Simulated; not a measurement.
# GaN: shifting one sublattice, part 2 of 2

The task, for GaN: map the energy as every N atom is pushed off its site.

DFT r2SCAN, scalar-relativistic, plane waves, PAW.

### 8 Point x = 0.438 Å

The COD entry's cell or inner coordinates are ideal or old and differ from later refinements, so a difference from it is no clean test against experiment.

Input file input.yaml:

```yaml
crystal:
  lattice:
    - [3.1799996605, 0.0, 0.0]
    - [-1.5899998303, 2.75396049, 0.0]
    - [0.0, 0.0, 5.166]
  atoms:
    - { symbol: Ga, position: [0.3333333333, 0.6666666667, 0.0] }
    - { symbol: Ga, position: [0.6666666667, 0.3333333333, 0.5] }
    - { symbol: "N", position: [0.3744498754, 0.5543341848, 0.375] }
    - { symbol: "N", position: [0.7077832087, 0.2210008515, 0.875] }
basis:
  ecutwfc: 350.0
kpoints:
  mp_grid: { grid: [6, 6, 4] }
hamiltonian:
  xc: r2scan
scf:
  occupations: { method: gaussian, width: 0.05 }
output:
  forces: true
  stress: true
  eigenvalues: true
```

Launch:

```console
dft run input.yaml --threads 1 --pin off --max-ram 2560MiB --backend cpu --events-out ev --progress --plain --runs-dir out
```

What it wrote:

```text
Warning: basis.ecutwfc = 350 eV is below the records' recommended 500 eV, and the density's cutoff is lower with it unless basis.ecutrho_ratio is high enough to keep the records' density cutoff: compare with a run at a higher cutoff
Warning: RAYON_NUM_THREADS=1 ignored (pool sized by the plan → 1); use --threads N
[... 10 set-up lines as earlier in the session ...]
Crystal: 4 atoms, lattice volume = 45.242 Å³
Basis set: ecut = 350 eV, 687 PW (Γ), exchange–correlation on 80×80×128 points (64 copies of the dense FFT grid, shifted against one another)
Bands: 22, of which v1, the nominal top of the filled ones, is band 18 counted from 1 (17 counted from 0)
[... 2 set-up lines as earlier in the session ...]
k-points: 76 of 144 (time reversal used)
[... 10 set-up lines as earlier in the session ...]
SCF iter   1: F=—  HF=-8349.663982 eV  |F-HF|=—  |Δ(HF+E_count)|=         —  Δρ=1.31e-2  dr2=3.00e-2  dr2_τ=2.58e-1  ethr=1.77e-3  ⟨swp⟩=5.5  Hψ=6933  notcnv=0
preconditioner: auto → Resta (q_TF=auto, 2.626 Å⁻¹)  ε∞=4.6  [insulator: Δε(μ)=2.041 eV  Ē_g=17.525 eV  σ=0.050 eV  W_gap=1.00  n_scr=22 (ndim 8)  ℏωp=33.1 eV  f_vac=0.001  D(μ)=0.00/eV (n_scr^D=0)  ε∞_Penn≈4.6]
SCF iter   2: F=—  HF=-8349.728384 eV  |F-HF|=—  |Δ(HF+E_count)|=   6.44e-2  Δρ=6.29e-3  dr2=1.09e-2  dr2_τ=4.94e-4  ethr=8.34e-5  ⟨swp⟩=2.0  Hψ=3952  notcnv=0
SCF iter   3: F=—  HF=-8349.727552 eV  |F-HF|=—  |Δ(HF+E_count)|=   8.32e-4  Δρ=3.67e-3  dr2=2.66e-3  dr2_τ=1.52e-4  ethr=3.02e-5  ⟨swp⟩=2.1  Hψ=2980  notcnv=0
SCF iter   4: F=—  HF=-8349.727519 eV  |F-HF|=—  |Δ(HF+E_count)|=   3.32e-5  Δρ=3.28e-4  dr2=3.59e-5  dr2_τ=1.05e-5  ethr=7.39e-6  ⟨swp⟩=2.0  Hψ=2657  notcnv=0
SCF iter   5: F=—  HF=-8349.727538 eV  |F-HF|=—  |Δ(HF+E_count)|=   1.99e-5  Δρ=1.51e-4  dr2=5.87e-6  dr2_τ=5.60e-7  ethr=9.98e-8  ⟨swp⟩=2.1  Hψ=3011  notcnv=0
SCF iter   6: F=—  HF=-8349.727542 eV  |F-HF|=—  |Δ(HF+E_count)|=   3.86e-6  Δρ=4.45e-5  dr2=9.75e-7  dr2_τ=9.62e-8  ethr=1.63e-8  ⟨swp⟩=2.2  Hψ=2308  notcnv=0
SCF iter   7: F=-8349.727542 eV  HF=-8349.727542 eV  |F-HF|=1.23e-8  |Δ(HF+E_count)|=   1.51e-7  Δρ=1.27e-5  dr2=6.00e-8  dr2_τ=8.67e-9  ethr=2.78e-10  ⟨swp⟩=3.0  Hψ=6862  notcnv=0
SCF 1 converged in 7 iterations: F = -8349.727542 eV  dr2 = 6.00e-8
SCF converged after 7 iterations
Free energy (F): -8349.727542 eV
Harris-Foulkes:  -8349.727542 eV  (|F-HF|=1.23e-8)
Internal energy: -8349.727542 eV  (E = F + TS)
E sigma→0 (E₀):  -8349.727542 eV
Fermi energy:    10.911516 eV
--- Per-component energies (eV) ---
  E_band       = -34.924849
  E_kinetic    = 500.732895
  E_local      = -3949.351904  (includes V_loc(G=0)·N_el)
  E_nonlocal   = 949.769955
  E_hartree    = 1816.722897
  E_xc         = -245.995075
  E_vxc        = -290.672564  (∫ρ·V_xc dr)
  E_paw        = -4269.427364  (= ΣΔE_a)
  E_vpaw       = -894.775157  (= ΣTr[D̂ρ^β])
  E_aug_tail   = 0.003242  (compensation charges beyond the density's cutoff)
  E_vtau       = 15.926142  (kinetic-family band-sum trace: ∫τ·v_τ [+ j·A + Jᵃ·Aᵃ] dr)
  E_ewald      = -3150.816920
  E_core_change = -1.365269  (= ΣΔE_core)
  E_smearing   = -0.000000  (= −TS)
  E_closure    = -0.000000  (closes the sum)
  Σ components = -8349.727542   (vs F -8349.727542, Δ=0.00e0)
--- Forces (eV/Å), atoms counted from 1 ---
  atom   1  Ga     0.47142953    -5.07261387     2.23967687
  atom   2  Ga    10.61553639    -5.41835738     4.67928363
  atom   3  N    -10.79601892     5.40692401    -4.66037994
  atom   4  N     -0.29090906     5.08409705    -2.25861471
  max |Σ_I F_I| component: 4.98e-5 eV/Å
--- Stress (GPa, compression-positive) ---
       35.659824     -13.000064      18.999483
      -13.000063      26.931287     -17.570928
       18.999487     -17.570927       8.882575
  P = ⅓ Tr σ = 23.8246 GPa (238.246 kbar)
--- Band table (eV; the first three rows and the last of 76) ---
  k-point 0: bands = ["-7.9887", "-6.9632", "-4.6936", "-4.6603", "-4.6208", "-4.5616", "-4.4134", "-4.3695", "-4.2962", "-4.2704", "-4.2678", "-2.7791", "2.4167", "7.8284", "8.2182", "9.5713", "9.7948", "9.8669", "11.9561", "14.2090", "19.0500", "19.8481"]
  k-point 1: bands = ["-7.8491", "-7.0668", "-4.7022", "-4.6606", "-4.6128", "-4.5508", "-4.4190", "-4.3574", "-4.2976", "-4.2755", "-4.1889", "-3.2277", "3.4079", "7.5688", "8.0644", "8.6455", "9.7220", "9.7829", "13.1653", "14.3929", "18.5766", "19.5835"]
  k-point 2: bands = ["-7.6327", "-7.2484", "-4.7043", "-4.6766", "-4.5946", "-4.5426", "-4.4142", "-4.3388", "-4.3094", "-4.2881", "-3.9043", "-3.8246", "5.4473", "5.5950", "8.0147", "8.4981", "9.6736", "9.7530", "14.3227", "14.4162", "18.1669", "18.4316"]
  k-point 75: bands = ["-7.1144", "-6.7911", "-4.6721", "-4.5427", "-4.5267", "-4.4033", "-4.3820", "-4.3420", "-4.2986", "-4.2322", "-2.6910", "-2.5438", "2.1334", "3.6768", "6.9670", "7.4572", "7.9531", "8.0116", "13.8835", "14.8528", "17.1158", "18.6249"]
```

Wall time 12 s (1 thread of Intel Xeon at 2.70GHz, shared host); peak memory 0.42 GiB.

### 9 x = 0.312 Å

Edit input.yaml of step 8 so:

```diff
@@ -8,4 +8,4 @@
     - { symbol: Ga, position: [0.6666666667, 0.3333333333, 0.5] }
-    - { symbol: "N", position: [0.3744498754, 0.5543341848, 0.375] }
-    - { symbol: "N", position: [0.7077832087, 0.2210008515, 0.875] }
+    - { symbol: "N", position: [0.3627022919, 0.5864291796, 0.375] }
+    - { symbol: "N", position: [0.6960356253, 0.2530958463, 0.875] }
 basis:
```

Launch:

```console
dft run input.yaml --threads 1 --pin off --max-ram 2560MiB --backend cpu --events-out ev --progress --plain --runs-dir out
```

What it wrote:

```text
[... 36 lines left out ...]
SCF 1 converged in 7 iterations: F = -8351.257600 eV  dr2 = 7.30e-8
SCF converged after 7 iterations
Free energy (F): -8351.257600 eV
Harris-Foulkes:  -8351.257600 eV  (|F-HF|=4.93e-8)
Internal energy: -8351.257600 eV  (E = F + TS)
E sigma→0 (E₀):  -8351.257600 eV
Fermi energy:    10.912373 eV
--- Per-component energies (eV) ---
  E_band       = -30.959274
  E_kinetic    = 498.435064
  E_local      = -3922.200467  (includes V_loc(G=0)·N_el)
  E_nonlocal   = 950.140638
  E_hartree    = 1807.342175
  E_xc         = -245.024024
  E_vxc        = -289.318806  (∫ρ·V_xc dr)
  E_paw        = -4271.375192  (= ΣΔE_a)
  E_vpaw       = -898.529050  (= ΣTr[D̂ρ^β])
  E_aug_tail   = 0.003204  (compensation charges beyond the density's cutoff)
  E_vtau       = 15.822726  (kinetic-family band-sum trace: ∫τ·v_τ [+ j·A + Jᵃ·Aᵃ] dr)
  E_ewald      = -3167.213729
  E_core_change = -1.365269  (= ΣΔE_core)
  E_smearing   = -0.000000  (= −TS)
  E_closure    = 0.000000  (closes the sum)
  Σ components = -8351.257600   (vs F -8351.257600, Δ=0.00e0)
--- Forces (eV/Å), atoms counted from 1 ---
  atom   1  Ga     0.99334970    -3.29785032     1.17309406
  atom   2  Ga     5.79647485    -3.38248492     1.99310126
  atom   3  N     -5.90300821     3.37958630    -1.98734460
  atom   4  N     -0.88674865     3.30071806    -1.17884993
  max |Σ_I F_I| component: 6.77e-5 eV/Å
--- Stress (GPa, compression-positive) ---
       16.970615      -6.911875      11.022428
       -6.911876      14.710074     -10.766666
       11.022420     -10.766668       4.566104
  P = ⅓ Tr σ = 12.0823 GPa (120.823 kbar)
--- Band table (eV; the first three rows and the last of 76) ---
  k-point 0: bands = ["-7.6282", "-6.6212", "-4.5151", "-4.4978", "-4.4356", "-4.4097", "-4.2728", "-4.2202", "-4.2036", "-4.1220", "-4.1021", "-2.7654", "2.3649", "8.0810", "8.2662", "9.4812", "9.7618", "9.8674", "11.9574", "14.2985", "19.3031", "19.9165"]
  k-point 1: bands = ["-7.4641", "-6.7318", "-4.5257", "-4.4967", "-4.4324", "-4.4099", "-4.2482", "-4.1856", "-4.1627", "-4.1341", "-4.1113", "-3.2403", "3.3931", "7.7823", "8.2311", "8.5244", "9.6952", "9.7162", "13.1704", "14.4495", "18.8283", "19.6204"]
  k-point 2: bands = ["-7.1430", "-7.0003", "-4.5347", "-4.5010", "-4.4279", "-4.4113", "-4.1984", "-4.1619", "-4.1543", "-4.1328", "-3.9007", "-3.8643", "5.5310", "5.6000", "8.2669", "8.4824", "9.6229", "9.6444", "14.3602", "14.3987", "18.3985", "18.5502"]
  k-point 75: bands = ["-6.6185", "-6.4747", "-4.4641", "-4.3923", "-4.3628", "-4.2454", "-4.2247", "-4.1481", "-4.1091", "-4.0920", "-2.6878", "-2.5974", "2.2164", "3.5024", "7.1369", "7.4854", "7.8270", "7.9181", "14.0628", "14.7965", "17.3807", "18.5424"]
```

It took 13 s on 1 thread of Intel Xeon at 2.70GHz, shared host; peak memory 0.42 GiB.

### 10 x = 0.188 Å

Edit input.yaml of step 9 so:

```diff
@@ -8,4 +8,4 @@
     - { symbol: Ga, position: [0.6666666667, 0.3333333333, 0.5] }
-    - { symbol: "N", position: [0.3627022919, 0.5864291796, 0.375] }
-    - { symbol: "N", position: [0.6960356253, 0.2530958463, 0.875] }
+    - { symbol: "N", position: [0.3509547085, 0.6185241744, 0.375] }
+    - { symbol: "N", position: [0.6842880418, 0.2851908411, 0.875] }
 basis:
```

Launch:

```console
dft run input.yaml --threads 1 --pin off --max-ram 2560MiB --backend cpu --events-out ev --progress --plain --runs-dir out
```

What it wrote:

```text
Warning: basis.ecutwfc = 350 eV is below the records' recommended 500 eV, and the density's cutoff is lower with it unless basis.ecutrho_ratio is high enough to keep the records' density cutoff: compare with a run at a higher cutoff
Warning: RAYON_NUM_THREADS=1 ignored (pool sized by the plan → 1); use --threads N
[... 10 set-up lines as earlier in the session ...]
Crystal: 4 atoms, lattice volume = 45.242 Å³
Basis set: ecut = 350 eV, 687 PW (Γ), exchange–correlation on 80×80×128 points (64 copies of the dense FFT grid, shifted against one another)
Bands: 22, of which v1, the nominal top of the filled ones, is band 18 counted from 1 (17 counted from 0)
[... 2 set-up lines as earlier in the session ...]
k-points: 76 of 144 (time reversal used)
[... 10 set-up lines as earlier in the session ...]
SCF iter   1: F=—  HF=-8352.099078 eV  |F-HF|=—  |Δ(HF+E_count)|=         —  Δρ=1.30e-2  dr2=2.67e-2  dr2_τ=2.02e-1  ethr=1.77e-3  ⟨swp⟩=5.3  Hψ=6699  notcnv=0
preconditioner: auto → Resta (q_TF=auto, 2.626 Å⁻¹)  ε∞=4.5  [insulator: Δε(μ)=2.129 eV  Ē_g=17.634 eV  σ=0.050 eV  W_gap=1.00  n_scr=22 (ndim 8)  ℏωp=33.1 eV  f_vac=0.006  D(μ)=0.00/eV (n_scr^D=0)  ε∞_Penn≈4.5]
SCF iter   2: F=—  HF=-8352.167398 eV  |F-HF|=—  |Δ(HF+E_count)|=   6.83e-2  Δρ=6.22e-3  dr2=1.06e-2  dr2_τ=5.25e-4  ethr=7.40e-5  ⟨swp⟩=2.0  Hψ=3953  notcnv=0
SCF iter   3: F=—  HF=-8352.166798 eV  |F-HF|=—  |Δ(HF+E_count)|=   5.99e-4  Δρ=3.74e-3  dr2=2.69e-3  dr2_τ=1.43e-4  ethr=2.93e-5  ⟨swp⟩=2.1  Hψ=2832  notcnv=0
SCF iter   4: F=—  HF=-8352.166827 eV  |F-HF|=—  |Δ(HF+E_count)|=   2.84e-5  Δρ=3.03e-4  dr2=2.35e-5  dr2_τ=6.59e-6  ethr=7.47e-6  ⟨swp⟩=2.0  Hψ=2536  notcnv=0
SCF iter   5: F=—  HF=-8352.166843 eV  |F-HF|=—  |Δ(HF+E_count)|=   1.59e-5  Δρ=1.22e-4  dr2=3.65e-6  dr2_τ=3.46e-7  ethr=6.53e-8  ⟨swp⟩=2.2  Hψ=3014  notcnv=0
SCF iter   6: F=—  HF=-8352.166846 eV  |F-HF|=—  |Δ(HF+E_count)|=   3.42e-6  Δρ=3.58e-5  dr2=5.89e-7  dr2_τ=3.30e-8  ethr=1.01e-8  ⟨swp⟩=2.8  Hψ=3016  notcnv=0
SCF iter   7: F=-8352.166846 eV  HF=-8352.166846 eV  |F-HF|=5.43e-8  |Δ(HF+E_count)|=   6.80e-8  Δρ=1.41e-5  dr2=8.58e-8  dr2_τ=6.29e-9  ethr=2.78e-10  ⟨swp⟩=5.9  Hψ=7652  notcnv=0
SCF 1 converged in 7 iterations: F = -8352.166846 eV  dr2 = 8.58e-8
SCF converged after 7 iterations
Free energy (F): -8352.166846 eV
Harris-Foulkes:  -8352.166846 eV  (|F-HF|=5.43e-8)
Internal energy: -8352.166846 eV  (E = F + TS)
E sigma→0 (E₀):  -8352.166846 eV
Fermi energy:    10.867580 eV
--- Per-component energies (eV) ---
  E_band       = -28.340802
  E_kinetic    = 496.909946
  E_local      = -3904.445816  (includes V_loc(G=0)·N_el)
  E_nonlocal   = 950.516915
  E_hartree    = 1801.221145
  E_xc         = -244.397237
  E_vxc        = -288.454832  (∫ρ·V_xc dr)
  E_paw        = -4272.705528  (= ΣΔE_a)
  E_vpaw       = -901.078302  (= ΣTr[D̂ρ^β])
  E_aug_tail   = 0.003167  (compensation charges beyond the density's cutoff)
  E_vtau       = 15.760462  (kinetic-family band-sum trace: ∫τ·v_τ [+ j·A + Jᵃ·Aᵃ] dr)
  E_ewald      = -3177.904170
  E_core_change = -1.365269  (= ΣΔE_core)
  E_smearing   = -0.000000  (= −TS)
  E_closure    = 0.000000  (closes the sum)
  Σ components = -8352.166846   (vs F -8352.166846, Δ=0.00e0)
--- Forces (eV/Å), atoms counted from 1 ---
  atom   1  Ga     1.01865949    -1.82973634     0.37026380
  atom   2  Ga     2.66252760    -1.84225489     0.53833284
  atom   3  N     -2.70461675     1.84186369    -0.53741179
  atom   4  N     -0.97653273     1.83010241    -0.37120434
  max |Σ_I F_I| component: 3.76e-5 eV/Å
--- Stress (GPa, compression-positive) ---
        5.885206      -2.550825       5.753775
       -2.550824       5.581612      -5.733086
        5.753775      -5.733094       2.766132
  P = ⅓ Tr σ = 4.7443 GPa (47.443 kbar)
--- Band table (eV; the first three rows and the last of 76) ---
  k-point 0: bands = ["-7.4082", "-6.4016", "-4.4004", "-4.3780", "-4.3292", "-4.2951", "-4.2664", "-4.0960", "-4.0879", "-3.9957", "-3.9870", "-2.7684", "2.3329", "8.3157", "8.3768", "9.4344", "9.6741", "9.7807", "11.9545", "14.3776", "19.4936", "20.0380"]
  k-point 1: bands = ["-7.2339", "-6.5049", "-4.4000", "-4.3787", "-4.3246", "-4.3014", "-4.2244", "-4.0731", "-4.0686", "-4.0072", "-3.9968", "-3.2687", "3.3880", "7.9536", "8.4398", "8.5178", "9.5676", "9.5858", "13.1627", "14.4994", "19.0463", "19.7383"]
  k-point 2: bands = ["-6.8492", "-6.8181", "-4.4005", "-4.3787", "-4.3273", "-4.3112", "-4.0552", "-4.0463", "-4.0327", "-4.0227", "-3.9254", "-3.9162", "5.5928", "5.6101", "8.5582", "8.6186", "9.4419", "9.4465", "14.3730", "14.3820", "18.6449", "18.6983"]
  k-point 75: bands = ["-6.3381", "-6.2404", "-4.3287", "-4.2893", "-4.2323", "-4.1456", "-4.1055", "-4.0354", "-3.9937", "-3.9778", "-2.6918", "-2.6442", "2.4123", "3.2656", "7.3131", "7.5186", "7.7178", "7.7963", "14.2393", "14.6968", "17.6624", "18.3994"]
```

Run time: 12 s. Hardware: 1 thread of Intel Xeon at 2.70GHz, shared host; peak memory 0.42 GiB.

### 11 At x = 0.062 Å

Edit input.yaml of step 10 so:

```diff
@@ -8,4 +8,4 @@
     - { symbol: Ga, position: [0.6666666667, 0.3333333333, 0.5] }
-    - { symbol: "N", position: [0.3509547085, 0.6185241744, 0.375] }
-    - { symbol: "N", position: [0.6842880418, 0.2851908411, 0.875] }
+    - { symbol: "N", position: [0.3392071251, 0.6506191693, 0.375] }
+    - { symbol: "N", position: [0.6725404584, 0.3172858359, 0.875] }
 basis:
```

Launch:

```console
dft run input.yaml --threads 1 --pin off --max-ram 2560MiB --backend cpu --events-out ev --progress --plain --runs-dir out
```

What it wrote:

```text
Warning: basis.ecutwfc = 350 eV is below the records' recommended 500 eV, and the density's cutoff is lower with it unless basis.ecutrho_ratio is high enough to keep the records' density cutoff: compare with a run at a higher cutoff
Warning: RAYON_NUM_THREADS=1 ignored (pool sized by the plan → 1); use --threads N
[... 10 set-up lines as earlier in the session ...]
Crystal: 4 atoms, lattice volume = 45.242 Å³
Basis set: ecut = 350 eV, 687 PW (Γ), exchange–correlation on 80×80×128 points (64 copies of the dense FFT grid, shifted against one another)
Bands: 22, of which v1, the nominal top of the filled ones, is band 18 counted from 1 (17 counted from 0)
[... 2 set-up lines as earlier in the session ...]
k-points: 76 of 144 (time reversal used)
[... 10 set-up lines as earlier in the session ...]
SCF iter   1: F=—  HF=-8352.521515 eV  |F-HF|=—  |Δ(HF+E_count)|=         —  Δρ=1.30e-2  dr2=2.60e-2  dr2_τ=1.92e-1  ethr=1.77e-3  ⟨swp⟩=5.0  Hψ=6485  notcnv=0
preconditioner: auto → Resta (q_TF=auto, 2.626 Å⁻¹)  ε∞=4.5  [insulator: Δε(μ)=2.277 eV  Ē_g=17.681 eV  σ=0.050 eV  W_gap=1.00  n_scr=22 (ndim 8)  ℏωp=33.1 eV  f_vac=0.007  D(μ)=0.00/eV (n_scr^D=0)  ε∞_Penn≈4.5]
SCF iter   2: F=—  HF=-8352.590142 eV  |F-HF|=—  |Δ(HF+E_count)|=   6.86e-2  Δρ=6.18e-3  dr2=1.04e-2  dr2_τ=5.45e-4  ethr=7.22e-5  ⟨swp⟩=2.0  Hψ=3953  notcnv=0
SCF iter   3: F=—  HF=-8352.589600 eV  |F-HF|=—  |Δ(HF+E_count)|=   5.42e-4  Δρ=3.76e-3  dr2=2.72e-3  dr2_τ=1.37e-4  ethr=2.88e-5  ⟨swp⟩=2.1  Hψ=2789  notcnv=0
SCF iter   4: F=—  HF=-8352.589686 eV  |F-HF|=—  |Δ(HF+E_count)|=   8.53e-5  Δρ=1.07e-3  dr2=3.05e-4  dr2_τ=1.11e-5  ethr=7.56e-6  ⟨swp⟩=1.0  Hψ=1672  notcnv=0
SCF iter   5: F=—  HF=-8352.589660 eV  |F-HF|=—  |Δ(HF+E_count)|=   2.51e-5  Δρ=1.53e-4  dr2=6.52e-6  dr2_τ=9.78e-7  ethr=8.48e-7  ⟨swp⟩=3.0  Hψ=3040  notcnv=0
SCF iter   6: F=—  HF=-8352.589662 eV  |F-HF|=—  |Δ(HF+E_count)|=   1.64e-6  Δρ=6.27e-5  dr2=1.85e-6  dr2_τ=9.94e-8  ethr=1.81e-8  ⟨swp⟩=2.4  Hψ=2563  notcnv=0
SCF iter   7: F=-8352.589662 eV  HF=-8352.589662 eV  |F-HF|=3.36e-8  |Δ(HF+E_count)|=   1.44e-7  Δρ=1.44e-5  dr2=9.00e-8  dr2_τ=6.08e-10  ethr=2.78e-10  ⟨swp⟩=3.0  Hψ=6829  notcnv=0
SCF 1 converged in 7 iterations: F = -8352.589662 eV  dr2 = 9.00e-8
SCF converged after 7 iterations
Free energy (F): -8352.589662 eV
Harris-Foulkes:  -8352.589662 eV  (|F-HF|=3.36e-8)
Internal energy: -8352.589662 eV  (E = F + TS)
E sigma→0 (E₀):  -8352.589662 eV
Fermi energy:    10.793144 eV
--- Per-component energies (eV) ---
  E_band       = -27.039938
  E_kinetic    = 496.160050
  E_local      = -3895.686769  (includes V_loc(G=0)·N_el)
  E_nonlocal   = 950.726967
  E_hartree    = 1798.201883
  E_xc         = -244.095218
  E_vxc        = -288.043641  (∫ρ·V_xc dr)
  E_paw        = -4273.362193  (= ΣΔE_a)
  E_vpaw       = -902.325837  (= ΣTr[D̂ρ^β])
  E_aug_tail   = 0.003082  (compensation charges beyond the density's cutoff)
  E_vtau       = 15.731338  (kinetic-family band-sum trace: ∫τ·v_τ [+ j·A + Jᵃ·Aᵃ] dr)
  E_ewald      = -3183.172195
  E_core_change = -1.365269  (= ΣΔE_core)
  E_smearing   = -0.000000  (= −TS)
  E_closure    = -0.000000  (closes the sum)
  Σ components = -8352.589662   (vs F -8352.589662, Δ=0.00e0)
--- Forces (eV/Å), atoms counted from 1 ---
  atom   1  Ga     0.49471715    -0.58317677    -0.08046301
  atom   2  Ga     0.67185720    -0.58335677    -0.07444387
  atom   3  N     -0.67677253     0.58334871     0.07443468
  atom   4  N     -0.48981453     0.58319000     0.08040034
  max |Σ_I F_I| component: 7.18e-5 eV/Å
--- Stress (GPa, compression-positive) ---
        0.745961      -0.284276       1.788934
       -0.284274       0.742063      -1.788852
        1.788941      -1.788844       2.178870
  P = ⅓ Tr σ = 1.2223 GPa (12.223 kbar)
--- Band table (eV; the first three rows and the last of 76) ---
  k-point 0: bands = ["-7.3027", "-6.3004", "-4.3372", "-4.3119", "-4.2995", "-4.2424", "-4.2387", "-4.0304", "-4.0293", "-3.9297", "-3.9287", "-2.7759", "2.3177", "8.4632", "8.4695", "9.4820", "9.5923", "9.6334", "11.9529", "14.4248", "19.5754", "20.1615"]
  k-point 1: bands = ["-7.1244", "-6.3971", "-4.3175", "-4.3077", "-4.2614", "-4.2548", "-4.2494", "-4.0107", "-4.0099", "-3.9401", "-3.9389", "-3.2938", "3.3867", "8.0140", "8.6121", "8.6181", "9.4355", "9.4399", "13.1556", "14.5295", "19.1620", "19.8991"]
  k-point 2: bands = ["-6.7196", "-6.7184", "-4.3018", "-4.2982", "-4.2768", "-4.2735", "-3.9855", "-3.9842", "-3.9719", "-3.9683", "-3.9591", "-3.9568", "5.6190", "5.6197", "8.8681", "8.8726", "9.1724", "9.1748", "14.3744", "14.3747", "18.8070", "18.8097"]
  k-point 75: bands = ["-6.1863", "-6.1478", "-4.2566", "-4.2435", "-4.1429", "-4.1111", "-4.0217", "-3.9937", "-3.9349", "-3.9262", "-2.6913", "-2.6763", "2.6837", "2.9825", "7.4854", "7.5629", "7.6301", "7.6517", "14.4086", "14.5641", "17.9411", "18.1942"]
```

It took 10 s on 1 thread of Intel Xeon at 2.70GHz, shared host; peak memory 0.42 GiB.

### 12 Results of the scan

The scan, with free energies counted from the undisturbed cell:

```
 x (Å)  ΔE (meV/cell)  force on the moved atoms (eV/Å)  pressure (GPa)  gap on the mesh (eV)
-0.500         3978.7                           18.940            31.8                  2.11
-0.250          861.4                            7.230             7.9                  2.12
 0.000            0.0                            0.000             0.8                  2.37
 0.062           51.4                           -1.650             1.2                  2.32
 0.125          207.5                           -3.361             2.5                  2.24
 0.188          474.2                           -5.199             4.7                  2.17
 0.312         1383.5                           -9.525            12.1                  2.09
 0.375         2059.2                          -12.165            17.3                  2.08
 0.438         2913.5                          -15.258            23.8                  2.09
```

Not run, since symmetry makes them alike: 0.500 repeats -0.500, -0.375 repeats 0.375, 0.250 repeats -0.250, -0.125 repeats 0.125. Energy, pressure and gap are the same there.

### 13 Summary of results

What follows sums up all 2 parts.

| quantity | value |
| --- | --- |
| force constant along x, from the points at -0.250, 0 and 0.062 Å | 26.90 eV/Å² for the 2 moved atoms together |

In words: The settings of these runs were drawn from a wide range and may not be converged. Near the site the force constant is 26.90 eV/Å² for the 2 atoms together, 13.45 on average. The step of 0.25 Å is wide, so anharmonic terms mix in. No sampled point lies below the undisturbed cell. The gap on the mesh stays between 2.08 and 2.37 eV. In some runs cutoff or mesh lie under the advised values, so their numbers carry a basis error. Where forces pass 15 eV/Å atoms stand far too close, the PAW spheres overlap strongly and those numbers are rough.
